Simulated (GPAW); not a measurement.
# HfB (Fm-3m) in GPAW: single point with PBE+U

Aim: the single point of HfB with PBE+U.

All numbers are computed with GPAW 26.7.0; they aren't measurements. Logs are shortened: lines on timing, memory, paths and dates and some standing lists are left out, and cuts for length are marked. The log counts tension as positive stress, the text compression.

### Step 1. Starting point

Symmetry: Fm-3m, No. 225, cubic system. The conventional cell has a = 4.620 Å, b = 4.620 Å, c = 4.620 Å, α = 90.00°, β = 90.00°, γ = 90.00°. Hf (site symmetry m-3m) is surrounded by 6 B at 2.31 Å. B (site symmetry m-3m) has 6 Hf at 2.31 Å as nearest neighbours.

### Step 2. Single point, PBE+U

Contents of run.py:

```python
from ase.dft.bandgap import bandgap
from ase.io import read, write
from ase.units import GPa
from gpaw import GPAW, PW

atoms = read('HfB.xyz')

calc = GPAW(mode=PW(600),
            xc='PBE',
            kpts={'size': (8, 8, 8), 'gamma': True},
            occupations={'name': 'fermi-dirac', 'width': 0.05},
            setups={'Hf': ':d,5.0'},
            nbands=17,
            convergence={'density': 1e-05, 'energy': 1e-05},
            maxiter=80,
            txt='gpaw.txt')
atoms.calc = calc
energy = atoms.get_potential_energy()
forces = atoms.get_forces()
stress = atoms.get_stress()
calc.write('gs.gpw')
write('result.traj', atoms)
print(f'Energy: {energy:.6f} eV')
print('Forces (eV/A):')
print(forces.round(4))
print('Stress (GPa):', (stress / GPa).round(3))
print('Fermi level:', round(calc.get_fermi_level(), 4), 'eV')
print(f'Gap: {bandgap(calc)[0]:.4f} eV, direct: {bandgap(calc, direct=True)[0]:.4f} eV')
```

Contents of HfB.xyz:

```xyz
2
Lattice="0.0000000000 2.3100000000 2.3100000000 2.3100000000 0.0000000000 2.3100000000 2.3100000000 2.3100000000 0.0000000000" Properties=species:S:1:pos:R:3 pbc="T T T"
Hf     2.3100000000      2.3100000000      2.3100000000
B      0.0000000000      0.0000000000      0.0000000000
```

Potentials or basis: GPAW PAW data sets (gpaw-data 1.2.1), pw.

Launch:

```bash
$ OMP_NUM_THREADS=1 python run.py
```

gpaw.txt:

```text
__  _  _
 | _ |_)|_||  |
 |__||  | ||/\| - 26.7.0

Input parameters:
  mode=PW(ecut=600.0),
  convergence={'density': 1e-05, 'energy': 1e-05},
  kpts=MonkhorstPack(size=(8, 8, 8), gamma=True),
  maxiter=80,
  nbands=17,
  occupations=Occupations(name='fermi-dirac', width=0.05),
  setups={'Hf': ':d,5.0'},
  xc=XC(name='PBE')

Diagonalizing LCAO Hamiltonian
Converting LCAO to pw mode

               Hf

       B

Atoms  # Å, Bohr magnetons
|   | symbol |        x |        y |        z |    initial magnetic moments |
|---|--------|----------|----------|----------|-----------------------------|
| 0 |     Hf | 2.310000 | 2.310000 | 2.310000 | ( 0.0000,  0.0000,  0.0000) |
| 1 |      B | 0.000000 | 0.000000 | 0.000000 | ( 0.0000,  0.0000,  0.0000) |

Unit cell  # Å
| periodic |        x |        y |        z |  lengths |    angles |
|----------|----------|----------|----------|----------|-----------|
|      yes | 0.000000 | 2.310000 | 2.310000 | 3.266833 | 60.000000 |
|      yes | 2.310000 | 0.000000 | 2.310000 | 3.266833 | 60.000000 |
|      yes | 2.310000 | 2.310000 | 0.000000 | 3.266833 | 60.000000 |

Number of symmetries: 48
Symmetry operations  # r_c * U_cc + t_c -> r_c
|    | kind |            matrix            |
|----|------|------------------------------|
|  0 |  σ   |  1, 0, 0,  1, 0,-1,  1,-1, 0 |
|  1 |  C2  |  1, 0, 0,  1,-1, 0,  1, 0,-1 |
|  2 |  E   |  1, 0, 0,  0, 1, 0,  0, 0, 1 |
|  3 |  σ   |  1, 0, 0,  0, 0, 1,  0, 1, 0 |
|  4 |  C4  |  1, 0,-1,  1, 0, 0,  1,-1, 0 |
|  5 |  S6  |  1, 0,-1,  1,-1, 0,  1, 0, 0 |
|  6 |  σ   |  1, 0,-1,  0, 1,-1,  0, 0,-1 |
|  7 |  C3  |  1, 0,-1,  0, 0,-1,  0, 1,-1 |
|  8 |  S6  |  1,-1, 0,  1, 0, 0,  1, 0,-1 |
|  9 |  C4  |  1,-1, 0,  1, 0,-1,  1, 0, 0 |
| 10 |  C3  |  1,-1, 0,  0,-1, 1,  0,-1, 0 |
| 11 |  σ   |  1,-1, 0,  0,-1, 0,  0,-1, 1 |
| 12 |  σ   |  0, 1, 0,  1, 0, 0,  0, 0, 1 |
| 13 |  C4  |  0, 1, 0,  0, 1,-1, -1, 1, 0 |
| 14 |  C3  |  0, 1, 0,  0, 0, 1,  1, 0, 0 |
| 15 |  S6  |  0, 1, 0, -1, 1, 0,  0, 1,-1 |
| 16 |  C2  |  0, 1,-1,  1, 0,-1,  0, 0,-1 |
| 17 |  σ   |  0, 1,-1,  0, 1, 0, -1, 1, 0 |
| 18 |  S4  |  0, 1,-1,  0, 0,-1,  1, 0,-1 |
| 19 |  C4  |  0, 1,-1, -1, 1, 0,  0, 1, 0 |
| 20 |  C3  |  0, 0, 1,  1, 0, 0,  0, 1, 0 |
| 21 |  σ   |  0, 0, 1,  0, 1, 0,  1, 0, 0 |
| 22 |  S6  |  0, 0, 1,  0,-1, 1, -1, 0, 1 |
| 23 |  C4  |  0, 0, 1, -1, 0, 1,  0,-1, 1 |
| 24 |  S4  |  0, 0,-1,  1, 0,-1,  0, 1,-1 |
| 25 |  C3  |  0, 0,-1,  0, 1,-1,  1, 0,-1 |
| 26 |  C2  |  0, 0,-1,  0,-1, 0, -1, 0, 0 |
| 27 |  S6  |  0, 0,-1, -1, 0, 0,  0,-1, 0 |
| 28 |  S4  |  0,-1, 1,  1,-1, 0,  0,-1, 0 |
| 29 |  C4  |  0,-1, 1,  0, 0, 1, -1, 0, 1 |
| 30 |  C2  |  0,-1, 1,  0,-1, 0,  1,-1, 0 |
| 31 |  σ   |  0,-1, 1, -1, 0, 1,  0, 0, 1 |
| 32 |  C3  |  0,-1, 0,  1,-1, 0,  0,-1, 1 |
| 33 |  S6  |  0,-1, 0,  0, 0,-1, -1, 0, 0 |
| 34 |  S4  |  0,-1, 0,  0,-1, 1,  1,-1, 0 |
| 35 |  C2  |  0,-1, 0, -1, 0, 0,  0, 0,-1 |
| 36 |  C2  | -1, 1, 0,  0, 1, 0,  0, 1,-1 |
| 37 |  S6  | -1, 1, 0,  0, 1,-1,  0, 1, 0 |
| 38 |  S4  | -1, 1, 0, -1, 0, 1, -1, 0, 0 |
| 39 |  C3  | -1, 1, 0, -1, 0, 0, -1, 0, 1 |
| 40 |  S6  | -1, 0, 1,  0, 0, 1,  0,-1, 1 |
| 41 |  C2  | -1, 0, 1,  0,-1, 1,  0, 0, 1 |
| 42 |  C3  | -1, 0, 1, -1, 1, 0, -1, 0, 0 |
| 43 |  S4  | -1, 0, 1, -1, 0, 0, -1, 1, 0 |
| 44 |  C2  | -1, 0, 0,  0, 0,-1,  0,-1, 0 |
| 45 |  i   | -1, 0, 0,  0,-1, 0,  0, 0,-1 |
| 46 |  σ   | -1, 0, 0, -1, 1, 0, -1, 0, 1 |
| 47 |  C2  | -1, 0, 0, -1, 0, 1, -1, 1, 0 |

BZ-sampling:
  Number of BZ points: 512
  Number of IBZ points: 29

  Monkhorst-Pack size: [8, 8, 8]
  Monkhorst-Pack shift: [0.0625, 0.0625, 0.0625]

K-points  # in reciprocal-cell coordinates
|     |                                coordinates |     weight |
|-----|--------------------------------------------|------------|
|   0 | (  0.00000000,   0.00000000,   0.00000000) | 0.00195312 |
|   1 | (  0.12500000,   0.12500000,   0.00000000) | 0.01171875 |
|   2 | (  0.12500000,   0.12500000,   0.12500000) | 0.01562500 |
|   3 | (  0.25000000,   0.12500000,   0.12500000) | 0.02343750 |
|   4 | (  0.25000000,   0.25000000,   0.00000000) | 0.01171875 |
|   5 | (  0.25000000,   0.25000000,   0.12500000) | 0.04687500 |
|   6 | (  0.25000000,   0.25000000,   0.25000000) | 0.01562500 |
|   7 | (  0.37500000,   0.25000000,  -0.37500000) | 0.04687500 |
|   8 | (  0.37500000,   0.25000000,   0.12500000) | 0.04687500 |
|   9 | (  0.37500000,   0.25000000,   0.25000000) | 0.04687500 |
| ... |                                            |            |
|  28 | (  0.50000000,   0.50000000,   0.50000000) | 0.00781250 |

Plane wave coefficients: 869
Cutoff: 600.0 eV

Spin-components: 1 (collinear spins)
Bands:           17
Projectors:      11
Spin-degeneracy: 2
Datatype:        complex128

Density:
  Valence electrons: 15.0
  Components: 1
  Grid points: [20 20 20]
  Charge: 0.0  # |e|

Potential:
  Grid points: [20 20 20]

species:
  Hf:
    name:    Hafnium
    Z:       72.0
    valence: 12
    core:    60
    charge:  0.0  # [|e|]
    Hubbard: {U: 5.0,  # eV
              l: 2,
              scale: True}
    compensation charges:
      type: gauss
      rc: 0.41  # [Å]
      lmax: 2
    cutoffs:
      filter: 2.36  # [Å]
      core: 4.02  # [Å]
    projectors
    | kind |    occ | energy [eV] | rcut [Å] |
    |------|--------|-------------|----------|
    |   5s |  2.000 |     -66.831 |    1.397 |
    |   6s |  2.000 |      -5.097 |    1.397 |
    |   5p |  6.000 |     -35.599 |    1.307 |
    |   6p |  0.000 |      -1.401 |    1.307 |
    |   5d |  2.000 |      -2.699 |    1.334 |
    |    d |        |      24.513 |    1.334 |

    Using partial waves for Hf as LCAO basis

  B:
    name:    Boron
    Z:       5.0
    valence: 3
    core:    2
    charge:  0.0  # [|e|]
    compensation charges:
      type: gauss
      rc: 0.20  # [Å]
      lmax: 2
    cutoffs:
      filter: 1.14  # [Å]
      core: 1.38  # [Å]
    projectors
    | kind |    occ | energy [eV] | rcut [Å] |
    |------|--------|-------------|----------|
    |   2s |  2.000 |      -9.443 |    0.635 |
    |   2p |  1.000 |      -3.606 |    0.635 |
    |    s |        |      17.768 |    0.635 |
    |    p |        |      23.605 |    0.635 |
    |    d |        |       0.000 |    0.635 |

    Using partial waves for B as LCAO basis

Reference energy: -410555.604843  # eV

eigensolver:
  PPCG
  Converge bands: occupied
  niter=2

density mixing:
  MSR1-Mixer
  Pratt-step length: 0.05
  Maximum mixing coefficient: 0.75
  Old densities: 10
  SVD Regularization: 0.005
  Good broyden scale: 1.0
  Trust region scale: 1.0
  Backstep threshold: 4.0
  History deletion threshold: 6.0
  Fourier metric: weight=20.0, sigma=0.015

occupation numbers:
  Fermi-Dirac:
    width: 0.0500  # eV

poisson solver:
  ecut: 4800.0  # eV

xc functional:
  name: PBE with 2 nearest neighbor stencil

convergence criteria:
- Maximum integral of absolute [dens]ity change: 1e-05 electrons / valence electron
- Maximum [total energy] change in last 3 cyles: 1e-05 eV / valence electron
- Maximum integral of absolute [eigenst]ate change: 4e-08 eV^2 / valence electron
maximum number of iterations: 80

SCF iterations
|iter     | |      energy | eigst |  dens |
|---------|-|-------------|-------|-------|
|iter:   1| |  -11.695599 | -0.29 |       |
|iter:   2| |  -11.341499 | -2.50 | -0.85 |
|iter:   3| |  -10.159657 | -1.41 | -0.90 |
|iter:   4| |  -10.225271 | -3.14 | -1.69 |
|iter:   5| |  -10.265320 | -3.03 | -1.97 |
|iter:   6| |  -10.267987 | -4.12 | -2.61 |
|iter:   7| |  -10.268478 | -5.01 | -3.11 |
|iter:   8| |  -10.268480 | -6.23 | -3.85 |
|iter:   9| |  -10.268480c| -7.98c| -4.62 |
|iter:  10| |  -10.268480c| -7.82c| -5.14c|

Converged in 10 steps
Energy contributions relative to reference atoms: (reference = -410555.604843)

Energy contributions:
  Kinetic:          39.238080
  Coulomb:         -34.763235
  Zero:             -0.387256
  External:          0.000000
  Xc:              -14.350007
  Entropy:          -0.012123
  Spinorbit:         0.000000
  ----------------------------
  Free energy:     -10.274541
  Extrapolated:    -10.268480

dipole moment: (-7.103140, -7.103140, -7.103140)  # |e|*Ang

Fermi level: 11.120
Eigenvalues  # (at kpt = [0.000, 0.000, 0.000])
| band index |      eig [eV] | occ [0-2] |
|------------|---------------|-----------|
|          0 |       -49.734 |     2.000 |
|          1 |       -18.395 |     2.000 |
|          2 |       -18.395 |     2.000 |
|          3 |       -18.395 |     2.000 |
|          4 |         1.044 |     2.000 |
|          5 |        14.349 |     0.000 |
|          6 |        14.349 |     0.000 |
|          7 |        14.349 |     0.000 |
|          8 |        14.814 |     0.000 |
|          9 |        14.814 |     0.000 |
|         10 |        14.814 |     0.000 |
|         11 |        15.350 |     0.000 |
|         12 |        15.350 |     0.000 |
|        ... |               |           |
|         16 |        37.121 |     0.000 |

No gap
No difference between direct/indirect transitions

Forces  # eV/Ang
|       x |        y |        z |
|---------|----------|----------|
| 0.00000 |  0.00000 | -0.00000 |  # Hf   0
| 0.00000 | -0.00000 |  0.00000 |  # B    1

Stress tensor  # eV/Ang^3
|         x |         y |         z |
|-----------|-----------|-----------|
| -0.321133 |  0.000000 | -0.000000 |
|  0.000000 | -0.321133 | -0.000000 |
| -0.000000 | -0.000000 | -0.321133 |

# Writing to gs.gpw (mode='')
```

Wall time 7.5 s (1 thread of Arm Neoverse V2, shared host); peak memory 0.14 GiB.

Results:

```yaml
Free_energy: -10.2745 eV
Pressure: 51.5 GPa
Band_gap_on_the_k_mesh: none (metal or under the smearing width)
```

Levels at points of the mesh, in eV from the Fermi level:
```tsv
k point	band 6	band 7	band 8	band 9	band 10	band 11
(0.00, 0.00, 0.00)	3.23	3.23	3.23	3.69	3.69	3.69
(0.50, 0.50, 0.00)	-1.50	-0.46	1.97	1.97	6.31	8.90
(0.50, 0.50, 0.50)	-4.52	-1.38	-1.38	7.89	7.89	7.93
```

Caveat: the cutoff is short for stress and forces, so pressures can be off by a GPa or more; the pressure on the cell as given is tens of GPa; U without spin polarisation on a metal has little footing; the U is typed as a test and isn't derived for this compound. Spin-orbit coupling is left out, which matters for the levels of Hf.
